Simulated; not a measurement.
# Li2O: a point defect seen from the nuclei (Cs on a Li site), part 3 of 4

Aim: the field gradients at and around a point defect: Cs on a Li site in Li2O, cell charge 0. The cell is a supercell built from a computed entry of the Materials Project. Planned: a single point, then a relaxation, then a check of width with dispersion, then r2SCAN.

DFT, PBE, plane-wave PAW, default files, scalar-relativistic, as far as a step names no other. The steps go on from the part before.

### 4 A check on settings: scf.occupations.width = 0.001, hamiltonian.dispersion = d3bjatm

input.yaml reads:

```yaml
crystal:
  lattice:
    - [0.0, 4.6537087638, 4.6537087638]
    - [4.6537087638, 0.0, 4.6537087638]
    - [4.6537087638, 4.6537087638, 0.0]
  atoms:
    - { symbol: Cs, position: [0.375, 0.375, 0.375] }
    - { symbol: Li, position: [0.375, 0.375, 0.875] }
    - { symbol: Li, position: [0.375, 0.875, 0.375] }
    - { symbol: Li, position: [0.375, 0.875, 0.875] }
    - { symbol: Li, position: [0.875, 0.375, 0.375] }
    - { symbol: Li, position: [0.875, 0.375, 0.875] }
    - { symbol: Li, position: [0.875, 0.875, 0.375] }
    - { symbol: Li, position: [0.875, 0.875, 0.875] }
    - { symbol: Li, position: [0.125, 0.125, 0.125] }
    - { symbol: Li, position: [0.125, 0.125, 0.625] }
    - { symbol: Li, position: [0.125, 0.625, 0.125] }
    - { symbol: Li, position: [0.125, 0.625, 0.625] }
    - { symbol: Li, position: [0.625, 0.125, 0.125] }
    - { symbol: Li, position: [0.625, 0.125, 0.625] }
    - { symbol: Li, position: [0.625, 0.625, 0.125] }
    - { symbol: Li, position: [0.625, 0.625, 0.625] }
    - { symbol: O, position: [0.0, 0.0, 0.0] }
    - { symbol: O, position: [0.0, 0.0, 0.5] }
    - { symbol: O, position: [0.0, 0.5, 0.0] }
    - { symbol: O, position: [0.0, 0.5, 0.5] }
    - { symbol: O, position: [0.5, 0.0, 0.0] }
    - { symbol: O, position: [0.5, 0.0, 0.5] }
    - { symbol: O, position: [0.5, 0.5, 0.0] }
    - { symbol: O, position: [0.5, 0.5, 0.5] }
kpoints:
  mp_grid: { grid: [4, 4, 4] }
scf:
  occupations: { method: fermi_dirac, width: 0.001 }
hamiltonian:
  xc: pbe
  pseudopotentials: { kind: paw }
  dispersion: d3bjatm
output:
  forces: true
  stress: true
  populations: true
  efg:
    quadrupole_moments_barn: { Cs: -0.00343, Li: -0.0401, O: -0.02558 }
    contact_densities: true
  write_density: true
  write_potential: true
  elf: true
  volumetric_format: npy
```

The run is started by

```sh
$ dft run input.yaml --threads 1 --pin off --max-ram 2560MiB --backend cpu --events-out ev --progress --plain --runs-dir out
```

Standard output:

```text
Warning: RAYON_NUM_THREADS=1 ignored (pool sized by the plan → 1); use --threads N
Cs: output.efg is read without spin–orbit coupling, which moves field gradients at and beside such atoms by some per cent and up to a factor of two; PAW files take it under magnetization.noncollinear and magnetization.spin_orbit
Engine: dft, aarch64-unknown-linux-gnu
Pseudopotentials: kind: paw
Pseudopotential: Cs, paw, valence charge 9, recommended cutoff 420 eV (normal), Cs.paw
Pseudopotential: Li, paw, valence charge 3, recommended cutoff 420 eV (normal), Li.paw
Pseudopotential: O, paw, valence charge 6, recommended cutoff 420 eV (normal), O.paw
Functional definition: PBE
  parameter kappa = 0.804
  parameter beta = 0.06672455060314922
  exchange = pbe_x(kappa = kappa, mu = beta*pi^2/3)
  correlation = pbe_c(beta = beta)
Crystal: 24 atoms, lattice volume = 201.571 Å³
Basis set: ecut = 420 eV, 3839 PW (Γ), exchange–correlation on 90×90×90 points (8 copies of the dense FFT grid, shifted against one another)
Bands: 75, of which v1, the nominal top of the filled ones, is band 51 counted from 1 (50 counted from 0)
Symmetry: 24 space group operations
Space group: F-43m (ITA 216), of the structure as read, at distance tolerance 5.9e-5 Å
k-points: 8 of 64 (time reversal used)
Non-local potential: Cs, projectors of the file, l = 0: 3, l = 1: 2, l = 2: 2, l = 3: 2
Non-local potential: Li, projectors of the file, l = 0: 3, l = 1: 2, l = 2: 1
Non-local potential: O, projectors of the file, l = 0: 2, l = 1: 2, l = 2: 1
PAW form: soft (Blöchl's): semilocal exchange-correlation on the pseudo side does not see the compensation charge
PAW one-centre angular grid: Cs, 194 points (default); XC on 64 Gauss nodes
PAW one-centre angular grid: Li, 110 points (default); XC on 64 Gauss nodes
PAW one-centre angular grid: O, 110 points (default); XC on 64 Gauss nodes
Initial density: superposition of atomic densities (neutral atoms: chi_scale 0, normalization atom), corrected by the library's trained network
Initial wavefunctions: pseudopotential atomic-orbital guess
Functional: x = pbe(κ = 0.804, μ = 0.2195149727645171), c = pbe(β = 0.06672455060314922)
SCF iter   1: F=—  HF=-13296.376867 eV  |F-HF|=—  |Δ(HF+E_count)|=         —  Δρ=1.21e-2  dr2=3.57e-1  ethr=1.77e-3  ⟨swp⟩=7.2  Hψ=2947  notcnv=0  defer=66
preconditioner: auto → Resta (q_TF=auto, 2.435 Å⁻¹)  ε∞=3.2  [insulator: Δε(μ)=2.727 eV  Ē_g=14.691 eV  σ=0.001 eV  W_gap=1.00  n_scr=58 (ndim 8)  ℏωp=21.9 eV  f_vac=0.000  D(μ)=0.00/eV (n_scr^D=0)  ε∞_Penn≈3.2]
SCF iter   2: F=—  HF=-13296.303293 eV  |F-HF|=—  |Δ(HF+E_count)|=   7.36e-2  Δρ=5.59e-3  dr2=1.03e-1  ethr=3.50e-4  ⟨swp⟩=2.0  Hψ=756  notcnv=0  defer=132
SCF iter   3: F=—  HF=-13296.283276 eV  |F-HF|=—  |Δ(HF+E_count)|=   2.00e-2  Δρ=1.11e-3  dr2=6.40e-3  ethr=1.01e-4  ⟨swp⟩=2.5  Hψ=763  notcnv=0  defer=132
SCF iter   4: F=—  HF=-13296.281552 eV  |F-HF|=—  |Δ(HF+E_count)|=   1.72e-3  Δρ=4.19e-4  dr2=6.58e-4  ethr=6.27e-6  ⟨swp⟩=2.6  Hψ=811  notcnv=0  defer=132
SCF iter   5: F=—  HF=-13296.281343 eV  |F-HF|=—  |Δ(HF+E_count)|=   2.08e-4  Δρ=1.08e-4  dr2=3.79e-5  ethr=6.45e-7  ⟨swp⟩=2.2  Hψ=732  notcnv=0  defer=132
SCF iter   6: F=—  HF=-13296.281505 eV  |F-HF|=—  |Δ(HF+E_count)|=   1.62e-4  Δρ=3.31e-5  dr2=2.10e-6  ethr=3.71e-8  ⟨swp⟩=2.0  Hψ=898  notcnv=0  defer=132
SCF iter   7: F=-13296.281506 eV  HF=-13296.281506 eV  |F-HF|=1.06e-8  |Δ(HF+E_count)|=   6.08e-7  Δρ=6.30e-6  dr2=7.34e-8  ethr=9.80e-11  ⟨swp⟩=15.8  Hψ=4974  notcnv=0
SCF 1 converged in 7 iterations: F = -13296.281506 eV  dr2 = 7.34e-8
SCF converged after 7 iterations
Free energy (F): -13296.281506 eV
Harris-Foulkes:  -13296.281506 eV  (|F-HF|=1.06e-8)
Internal energy: -13296.281506 eV  (E = F + TS)
E sigma→0 (E₀):  -13296.281506 eV
Fermi energy:    8.424014 eV
--- Per-component energies (eV) ---
  E_band       = -1206.692219
  E_kinetic    = 1944.669290
  E_local      = -4546.855070  (includes V_loc(G=0)·N_el)
  E_nonlocal   = -75.822134
  E_hartree    = 1549.712557
  E_xc         = -956.750505
  E_vxc        = -1128.897843  (∫ρ·V_xc dr)
  E_paw        = -6650.299247  (= ΣΔE_a)
  E_vpaw       = -499.226724  (= ΣTr[D̂ρ^β])
  E_aug_tail   = 0.020665  (compensation charges beyond the density's cutoff)
  E_ewald      = -4554.783048
  E_disp       = -6.174015  (pairwise vdW)
  E_smearing   = -0.000000  (= −TS)
  E_closure    = -0.000000  (closes the sum)
  Σ components = -13296.281506   (vs F -13296.281506, Δ=0.00e0)
--- Forces (eV/Å), atoms counted from 1 ---
  atom   1  Cs     0.00000000    -0.00000000     0.00000000
  atom   2  Li     0.00000000    -0.00000000     0.07313993
  atom   3  Li     0.00000000     0.07313993    -0.00000000
  atom   4  Li    -0.07313993    -0.00000000     0.00000000
  atom   5  Li     0.07313993     0.00000000     0.00000000
  atom   6  Li     0.00000000    -0.07313993    -0.00000000
  atom   7  Li     0.00000000    -0.00000000    -0.07313993
  atom   8  Li     0.00000000    -0.00000000     0.00000000
  atom   9  Li    -0.00000000     0.00000000     0.00000000
  atom  10  Li    -0.00000000     0.00000000    -1.10337443
  atom  11  Li    -0.00000000    -1.10337443    -0.00000000
  atom  12  Li     1.10337443     0.00000000    -0.00000000
  atom  13  Li    -1.10337443    -0.00000000    -0.00000000
  atom  14  Li    -0.00000000     1.10337443    -0.00000000
  atom  15  Li    -0.00000000     0.00000000     1.10337443
  atom  16  Li     0.00000000    -0.00000000    -0.00000000
  atom  17  O      0.01535747     0.01535747     0.01535747
  atom  18  O     -0.01535747    -0.01535747     0.01535747
  atom  19  O     -0.01535747     0.01535747    -0.01535747
  atom  20  O      5.59555489    -5.59555489    -5.59555489
  atom  21  O      0.01535747    -0.01535747    -0.01535747
  atom  22  O     -5.59555489     5.59555489    -5.59555489
  atom  23  O     -5.59555489    -5.59555489     5.59555489
  atom  24  O      5.59555489     5.59555489     5.59555489
  max |Σ_I F_I| component: 2.66e-15 eV/Å
--- Stress (GPa, compression-positive) ---
       20.830697       0.000000      -0.000000
        0.000000      20.830697       0.000000
       -0.000000       0.000000      20.830697
  P = ⅓ Tr σ = 20.8307 GPa (208.307 kbar)
--- PAW observables at the nuclei: V_zz in 10²¹ V/m², potentials from the cell's mean, atoms counted from 1 ---
  atom   1  Cs V_zz =    +0.000000   η = 0.0000   by run symmetry: forbidden   C_q = -0.0000 MHz
            electrostatic potential = -9376.837741 V   contact ρ = 1900672.004406 e/Å³
  atom   2  Li V_zz =    +0.064260   η = 0.8938   by run symmetry: allowed   C_q = -0.0623 MHz
            electrostatic potential = -169.112672 V   contact ρ = 94.686171 e/Å³
  atom   3  Li V_zz =    +0.064260   η = 0.8938   by run symmetry: allowed   C_q = -0.0623 MHz
            electrostatic potential = -169.112672 V   contact ρ = 94.686171 e/Å³
  atom   4  Li V_zz =    +0.064260   η = 0.8938   by run symmetry: allowed   C_q = -0.0623 MHz
            electrostatic potential = -169.112672 V   contact ρ = 94.686171 e/Å³
  atom   5  Li V_zz =    +0.064260   η = 0.8938   by run symmetry: allowed   C_q = -0.0623 MHz
            electrostatic potential = -169.112672 V   contact ρ = 94.686171 e/Å³
  atom   6  Li V_zz =    +0.064260   η = 0.8938   by run symmetry: allowed   C_q = -0.0623 MHz
            electrostatic potential = -169.112672 V   contact ρ = 94.686171 e/Å³
  atom   7  Li V_zz =    +0.064260   η = 0.8938   by run symmetry: allowed   C_q = -0.0623 MHz
            electrostatic potential = -169.112672 V   contact ρ = 94.686171 e/Å³
  atom   8  Li V_zz =    -0.000000   η = 0.0000   by run symmetry: forbidden   C_q = +0.0000 MHz
            electrostatic potential = -169.116384 V   contact ρ = 94.687464 e/Å³
  atom   9  Li V_zz =    +0.000000   η = 0.0000   by run symmetry: forbidden   C_q = -0.0000 MHz
            electrostatic potential = -169.121619 V   contact ρ = 94.689985 e/Å³
  atom  10  Li V_zz =    +0.121744   η = 0.2127   by run symmetry: allowed   C_q = -0.1180 MHz
            electrostatic potential = -168.762023 V   contact ρ = 94.701456 e/Å³
  atom  11  Li V_zz =    +0.121744   η = 0.2127   by run symmetry: allowed   C_q = -0.1180 MHz
            electrostatic potential = -168.762023 V   contact ρ = 94.701456 e/Å³
  atom  12  Li V_zz =    +0.121744   η = 0.2127   by run symmetry: allowed   C_q = -0.1180 MHz
            electrostatic potential = -168.762023 V   contact ρ = 94.701456 e/Å³
  atom  13  Li V_zz =    +0.121744   η = 0.2127   by run symmetry: allowed   C_q = -0.1180 MHz
            electrostatic potential = -168.762023 V   contact ρ = 94.701456 e/Å³
  atom  14  Li V_zz =    +0.121744   η = 0.2127   by run symmetry: allowed   C_q = -0.1180 MHz
            electrostatic potential = -168.762023 V   contact ρ = 94.701456 e/Å³
  atom  15  Li V_zz =    +0.121744   η = 0.2127   by run symmetry: allowed   C_q = -0.1180 MHz
            electrostatic potential = -168.762023 V   contact ρ = 94.701456 e/Å³
  atom  16  Li V_zz =    -0.000000   η = 0.0000   by run symmetry: forbidden   C_q = +0.0000 MHz
            electrostatic potential = -169.836239 V   contact ρ = 94.781759 e/Å³
  atom  17  O  V_zz =    -0.181516   η = 0.0000   by run symmetry: allowed   C_q = +0.1123 MHz
            electrostatic potential = -621.344783 V   contact ρ = 2155.266465 e/Å³
  atom  18  O  V_zz =    -0.181516   η = 0.0000   by run symmetry: allowed   C_q = +0.1123 MHz
            electrostatic potential = -621.344783 V   contact ρ = 2155.266465 e/Å³
  atom  19  O  V_zz =    -0.181516   η = 0.0000   by run symmetry: allowed   C_q = +0.1123 MHz
            electrostatic potential = -621.344783 V   contact ρ = 2155.266465 e/Å³
  atom  20  O  V_zz =    -2.805135   η = 0.0000   by run symmetry: allowed   C_q = +1.7350 MHz
            electrostatic potential = -622.267109 V   contact ρ = 2158.011024 e/Å³
  atom  21  O  V_zz =    -0.181516   η = 0.0000   by run symmetry: allowed   C_q = +0.1123 MHz
            electrostatic potential = -621.344783 V   contact ρ = 2155.266465 e/Å³
  atom  22  O  V_zz =    -2.805135   η = 0.0000   by run symmetry: allowed   C_q = +1.7350 MHz
            electrostatic potential = -622.267109 V   contact ρ = 2158.011024 e/Å³
  atom  23  O  V_zz =    -2.805135   η = 0.0000   by run symmetry: allowed   C_q = +1.7350 MHz
            electrostatic potential = -622.267109 V   contact ρ = 2158.011024 e/Å³
  atom  24  O  V_zz =    -2.805135   η = 0.0000   by run symmetry: allowed   C_q = +1.7350 MHz
            electrostatic potential = -622.267109 V   contact ρ = 2158.011024 e/Å³
--- Band table (eV; the first three rows and the last of 8) ---
  k-point 0: bands = ["-38.8707", "-38.8250", "-38.8250", "-38.8245", "-38.8245", "-38.8245", "-38.4893", "-38.4407", "-38.4407", "-38.4407", "-38.4296", "-38.4296", "-38.4248", "-38.3694", "-37.7933", "-15.6886", "-11.8272", "-11.8272", "-11.8272", "-10.9477", "-10.8115", "-10.8115", "-10.8115", "-8.9556", "-1.9364", "-1.9364", "-1.9364", "1.8216", "1.8216", "1.8216", "2.1271", "2.3741", "2.3741", "2.7388", "2.7388", "2.7388", "3.3315", "3.3315", "3.3315", "3.6719", "3.6719", "3.7565", "3.7565", "3.7565", "4.1481", "4.1481", "4.1481", "4.2974", "6.0243", "6.0243", "6.0243", "9.8161", "10.4511", "10.4511", "10.4511", "12.8893", "13.0251", "13.0251", "13.0251", "13.8040", "13.8040", "14.1146", "14.1146", "14.1146", "15.3737", "15.8205", "15.8205", "15.8205", "15.8595", "15.8595", "15.8595", "17.1997", "17.1997", "17.1997", "17.4703"]
  k-point 1: bands = ["-38.8642", "-38.8313", "-38.8254", "-38.8254", "-38.8242", "-38.8242", "-38.4906", "-38.4399", "-38.4390", "-38.4390", "-38.4312", "-38.4312", "-38.4238", "-38.3696", "-37.7933", "-15.6890", "-11.8434", "-11.8265", "-11.8265", "-10.9329", "-10.8261", "-10.8112", "-10.8112", "-8.9179", "-1.9679", "-1.9169", "-1.9169", "1.8757", "1.8785", "1.8785", "2.2904", "2.3567", "2.3567", "2.6841", "2.6841", "2.8458", "3.0348", "3.2786", "3.2786", "3.5421", "3.5421", "3.6174", "3.7065", "3.7065", "3.7118", "4.0955", "4.0955", "4.5888", "6.3095", "6.3524", "6.3524", "10.0993", "10.5855", "10.6566", "10.6566", "11.9933", "12.5007", "12.5007", "12.7285", "14.1849", "14.1849", "14.3903", "14.3903", "14.6510", "15.7066", "16.0033", "16.0033", "16.1133", "16.2842", "16.3511", "16.3511", "16.7125", "16.7385", "16.7385", "17.0869"]
  k-point 2: bands = ["-38.8508", "-38.8449", "-38.8256", "-38.8256", "-38.8241", "-38.8241", "-38.4919", "-38.4392", "-38.4351", "-38.4351", "-38.4351", "-38.4351", "-38.4227", "-38.3697", "-37.7933", "-15.6894", "-11.8592", "-11.8258", "-11.8258", "-10.9129", "-10.8459", "-10.8109", "-10.8109", "-8.8800", "-2.0043", "-1.8968", "-1.8968", "1.9325", "1.9325", "2.1978", "2.2540", "2.2699", "2.2699", "2.7876", "2.7876", "2.9650", "3.0149", "3.1093", "3.2005", "3.2005", "3.3322", "3.3322", "3.4170", "3.7172", "3.7172", "4.0255", "4.0255", "4.7515", "6.6401", "6.6771", "6.6771", "10.7058", "10.8788", "10.9012", "10.9012", "10.9325", "12.0665", "12.0665", "12.2897", "14.4424", "14.4424", "15.1134", "15.1134", "15.2910", "15.5653", "15.5653", "15.5973", "16.2238", "16.3069", "16.3069", "16.4877", "16.7649", "16.7649", "17.0219", "17.1095"]
  k-point 7: bands = ["-38.8448", "-38.8396", "-38.8347", "-38.8344", "-38.8212", "-38.8203", "-38.4938", "-38.4412", "-38.4366", "-38.4355", "-38.4344", "-38.4306", "-38.4208", "-38.3709", "-37.7933", "-15.6897", "-11.8684", "-11.8261", "-11.8256", "-10.8813", "-10.8807", "-10.8098", "-10.8084", "-8.8544", "-2.0760", "-1.8722", "-1.8494", "2.0895", "2.1142", "2.1381", "2.1409", "2.3849", "2.5376", "2.6863", "2.7350", "2.7448", "2.8431", "2.9858", "3.1082", "3.2918", "3.2955", "3.3890", "3.3952", "3.6115", "3.6505", "3.8073", "3.8323", "5.0837", "6.3856", "6.9341", "7.0281", "10.8690", "11.0152", "11.1217", "11.1854", "11.6034", "11.7324", "11.8899", "12.1339", "14.2582", "14.4752", "14.5310", "14.6628", "14.6702", "14.9683", "15.9248", "15.9368", "15.9437", "16.3980", "16.6116", "17.0531", "17.0601", "17.2532", "17.2790", "17.3581"]
--- Löwdin populations: 24 sites ---
  site symbol       q [e]
     0     Cs      7.4951
     1     Li      2.2914
     2     Li      2.2914
     3     Li      2.2914
     4     Li      2.2914
     5     Li      2.2914
     6     Li      2.2914
     7     Li      2.2747
     8     Li      2.2865
     9     Li      2.2914
    10     Li      2.2914
    11     Li      2.2914
    12     Li      2.2914
    13     Li      2.2914
    14     Li      2.2914
    15     Li      2.3154
    16      O      7.2710
    17      O      7.2710
    18      O      7.2710
    19      O      7.2931
    20      O      7.2710
    21      O      7.2931
    22      O      7.2931
    23      O      7.2931
  spilling = 0.018385 (of n_electrons = 102.000000)
```

Wall time 21 s (1 thread of Arm Neoverse V1, shared host); peak memory 0.48 GiB.

The run ends with gap on the mesh 2.79 eV, largest force 9.692 eV/Å, pressure 20.8 GPa.

Beside the values of step 2 (V_zz in 10²¹ V/m²):

| site | atoms | V_zz, PBE | V_zz, new settings | η, PBE | η, new settings |
| --- | --- | --- | --- | --- | --- |
| Cs | 1 | 0.00 | 0.00 | – | – |
| O20 | 20, 22, 23, … | -2.81 | -2.81 | 0.00 | 0.00 |
| Li10 | 10, 11, 12, … | 0.12 | 0.12 | 0.21 | 0.21 |
| Li2 | 2, 3, 4, … | 0.064 | 0.064 | 0.89 | 0.89 |
| O17 | 17, 18, 19, … | -0.18 | -0.18 | 0.00 | 0.00 |
| Li9 | 9 | 0.00 | 0.00 | – | – |
| Li16 | 16 | 0.00 | 0.00 | – | – |
| Li8 | 8 | 0.00 | 0.00 | – | – |

The sizes of the gradients above 0.15 moved by less than 0.1 % at any site. An added dispersion term adds to energy, forces and stress but leaves the density alone.

Density in a lattice plane of the grid's cell (edges 6.58 and 6.58 Å, at 0.375 of the third edge), which holds Cs and Li.

Ten even steps from ' ' (0.05 e/Å³) to '@' (6.89 e/Å³):
```
              ..::..                  ..::..    
              ..##@@==                ..##@@==  
                --@@##..                ==@@##..
                  ..::..                  ::::..
                                                
                                                
                                                
....                    ....                    
..::..      ......    ....::..                  
........  ............  ......                  
          ..............              ..::..    
          ......      ....            ..##@@==  
            ....      ......            ==@@##..
              ..............              ..::..
                ............                    
                      ....                      
                                                
....                  ......                    
......                  ..::..                  
......                  ......                  
```
Columns run along the first of these edges and rows up along the second, over one cell in 24 and 20 even steps from the bottom left corner. Atoms in the plane (fractional): Cs at (0.38, 0.37), Li at (0.37, 0.88), Li at (0.88, 0.37), Li at (0.88, 0.88).

ELF in the same plane.

Ten even steps from '0' (0.01) to '9' (0.99):
```
577762026412577762026412
146652049961146652039961
013332017994013432007994
000110000452000111001452
000000000000000000000000
321001101233332100012333
753113421256765420013567
875225763246787641002567
887425887424788752001367
777425788753577763000036
566425653455345662025302
133225630015632342039961
001125872005874211016994
000014898425897410000452
000002578766787520000000
332100234444444320002333
765310001122221110002567
877641001245665310002567
888752000257787641000367
788762000026788762000036
```
Columns run along the first of these edges and rows up along the second, over one cell in 24 and 20 even steps from the bottom left corner. Atoms in the plane (fractional): Cs at (0.38, 0.37), Li at (0.37, 0.88), Li at (0.88, 0.37), Li at (0.88, 0.88).

Both are smooth fields of the valence electrons: close to the nuclei they are not physical.

Outside the cores ELF peaks at 0.83 in the shell around O, 0.6 Å from O; 0.83 on the O–Li line, 0.6 Å from O; 0.83 beside O, off the lines to its neighbours, 0.6 Å from O.

[end of part 3 of 4]
